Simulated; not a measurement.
# CoGe: gaps at several levels of theory

How do gap and band edges of CoGe move from rung to rung, and at what price?

Computed with an electronic-structure code (DFT PBE, scalar-relativistic, plane waves, PAW, unless a step's input says otherwise).

That is the level of the relaxation; later steps name their own.

**The experiment to reproduce.**

The samples were polycrystals made under high pressure; the B20 phase is metastable once the pressure is released [1].

Powder X-ray diffraction at room temperature gives a cubic lattice constant of 4.631 Å [2] or 4.6392 Å [1]. Another earlier value, quoted in [1], is 4.637 Å. The spread is 0.008 Å, and composition may contribute, since Ge-rich CoGe₁.₁ has a larger cell [2]. Thermal expansion and zero-point motion place these values above a static lattice constant by roughly 0.01 Å, as much as the spread itself.

CoGe conducts as a metal with few carriers; its magnetic response is weakly diamagnetic and hardly changes on cooling [2], so a calculation should find no ordered moment.

A Debye temperature of 281 K comes from fitting the specific heat between 2 and 300 K with added Einstein terms for the optical phonons [2]. It is a parameter of that model, not an elastic Debye temperature; the measured heat capacity is the better thing to compare.

The ⁵⁹Co quadrupole frequency, 0.821 MHz at 160 K, was derived from an NMR powder spectrum using a finite asymmetry, attributed to low site symmetry [1]. However, the threefold axis through Co in ideal P2₁3 requires zero asymmetry, which makes this frequency doubtful as a test.

Sources

[1] "Possible quadrupole-order-driven commensurate-incommensurate phase transition in B20 CoGe" (2022, arXiv:2204.08638)
[2] "Magnetic, thermodynamic, and electrical transport properties of the noncentrosymmetric B20 germanides MnGe and CoGe" (2014, arXiv:1407.2968)

The values used for the comparison:

“Possible quadrupole-order-driven commensurate-incommensurate phase transition in B20 CoGe”, 2022, arxiv:2204.08638 quotes, for a powder of CoGe: lattice constant a 4.637 Å.

How close the calculation comes is told below.

## (1) The starting structure

It takes space group P2_13 (No. 198, cubic). The conventional cell has a = 4.579 Å, b = 4.579 Å, c = 4.579 Å, α = 90.00°, β = 90.00°, γ = 90.00°. Co (site symmetry 3) is surrounded by 7 Ge at 2.34 to 2.56 Å. Ge (site symmetry 3) has 7 Co at 2.34 to 2.56 Å as nearest neighbours.

Coordinates:

```cif
data_structure
_symmetry_space_group_name_H-M 'P 1'
_symmetry_Int_Tables_number 1
_cell_length_a 4.5795
_cell_length_b 4.5795
_cell_length_c 4.5795
_cell_angle_alpha 90.000
_cell_angle_beta 90.000
_cell_angle_gamma 90.000
_cell_volume 96.04
loop_
_atom_site_label
_atom_site_type_symbol
_atom_site_fract_x
_atom_site_fract_y
_atom_site_fract_z
_atom_site_occupancy
Co1 Co 0.63711 0.13711 0.36289 1
Co2 Co 0.13711 0.36289 0.63711 1
Co3 Co 0.36289 0.63711 0.13711 1
Co4 Co 0.86289 0.86289 0.86289 1
Ge1 Ge 0.34236 0.84236 0.65764 1
Ge2 Ge 0.84236 0.65764 0.34236 1
Ge3 Ge 0.65764 0.34236 0.84236 1
Ge4 Ge 0.15764 0.15764 0.15764 1
```

## (2) Probe: one point at the start

input.yaml

```yaml
crystal:
  lattice:
    - [4.57947466, 0.0, 0.0]
    - [0.0, 4.57947466, 0.0]
    - [0.0, 0.0, 4.57947466]
  atoms:
    - { symbol: Co, position: [0.63711182, 0.13711182, 0.36288818], spin: 3.0 }
    - { symbol: Co, position: [0.13711182, 0.36288818, 0.63711182], spin: 3.0 }
    - { symbol: Co, position: [0.36288818, 0.63711182, 0.13711182], spin: 3.0 }
    - { symbol: Co, position: [0.86288818, 0.86288818, 0.86288818], spin: 3.0 }
    - { symbol: Ge, position: [0.34236337, 0.84236337, 0.65763663] }
    - { symbol: Ge, position: [0.84236337, 0.65763663, 0.34236337] }
    - { symbol: Ge, position: [0.65763663, 0.34236337, 0.84236337] }
    - { symbol: Ge, position: [0.15763663, 0.15763663, 0.15763663] }
basis:
  ecutwfc: 420
kpoints:
  mp_grid: { grid: [4, 4, 4] }
hamiltonian:
  xc: pbe
scf:
  occupations: { method: gaussian, width: 0.1 }
  lower_state_search: "off"
output:
  forces: true
  stress: true
  eigenvalues: true
  populations: true
magnetization:
  spin_polarized: true
```

On the command line:

```console
$ dft run input.yaml --threads 2 --pin off --max-ram 5120MiB --backend cpu --events-out ev --progress --plain --runs-dir out
```

Log (excerpt; [...] marks lines left out):

```text
Warning: RAYON_NUM_THREADS=2 ignored (pool sized by the plan → 2); use --threads N
[...]
Pseudopotentials: kind: paw
Pseudopotential: Co, paw, valence charge 17, recommended cutoff 420 eV (normal), Co.paw
Pseudopotential: Ge, paw, valence charge 14, recommended cutoff 420 eV (normal), Ge.paw
Functional definition: PBE
[...]
Crystal: 8 atoms, lattice volume = 96.039 Å³
Basis set: ecut = 420 eV, 1863 PW (Γ), exchange–correlation on 64×64×64 points (8 copies of the dense FFT grid, shifted against one another)
Bands: 82, of which v1, the nominal top of the filled ones, is band 62 counted from 1 (61 counted from 0)
Symmetry: 12 space group operations
Space group: P213 (ITA 198), of the structure as read, at distance tolerance 4.6e-5 Å
Magnetic group: BNS 198.9 (UNI 1511), of the structure as read, at distance tolerance 4.6e-5 Å
k-points: 11 of 64 (time reversal used)
[...]
WARN: the starting moments were not kept: the SCF closed with an absolute magnetisation of 1.5e-5 μB, where they sum to 12 μB in size (4 sites). That is at most 0.1 of that sum. Measured as dr2_m measures the in/out step, that magnetisation stands 7.9e-11 eV from none, at or under the [...]
  atom   3  Co    -0.06954181     0.06954181     0.06954181
  atom   4  Co    -0.06954181    -0.06954181    -0.06954181
  atom   5  Ge    -0.12816874    -0.12816874     0.12816874
  atom   6  Ge    -0.12816874     0.12816874    -0.12816874
  atom   7  Ge     0.12816874    -0.12816874    -0.12816874
  atom   8  Ge     0.12816874     0.12816874     0.12816874
[...]
--- Stress (GPa, compression-positive) ---
        6.555088      -0.000000      -0.000000
       -0.000000       6.555088      -0.000000
        0.000000      -0.000000       6.555088
  P = ⅓ Tr σ = 6.5551 GPa (65.551 kbar)
--- Band table (eV; the first three rows and the last of 22) ---
[...]
--- Löwdin populations: 8 sites ---
  site symbol       q [e]    m [muB]
     0     Co     16.5919    -0.0000
     1     Co     16.5919    -0.0000
     2     Co     16.5919    -0.0000
     3     Co     16.5919    -0.0000
     4     Ge     14.2150     0.0000
     5     Ge     14.2150     0.0000
     6     Ge     14.2150     0.0000
     7     Ge     14.2150     0.0000
  spilling = 0.006230 (of n_electrons = 124.000000)
```

Run time: 34 s. Hardware: 2 threads of AMD EPYC (Zen 3), shared host; peak memory 0.48 GiB.

By site:

```
atom  Löwdin electrons
 Co1             16.59
 Co2             16.59
 Co3             16.59
 Co4             16.59
 Ge5             14.21
 Ge6             14.21
 Ge7             14.21
 Ge8             14.21
```

The Löwdin counts miss 0.77 of the 124 electrons, which the atomic orbitals do not span, so they are no charges.

Read-out: pressure 6.6 GPa, largest force 0.22 eV/Å, gap on this mesh none (metal). By this gap the next run takes a mesh of 8×8×8.

(Part 1 of 3 ends here.)
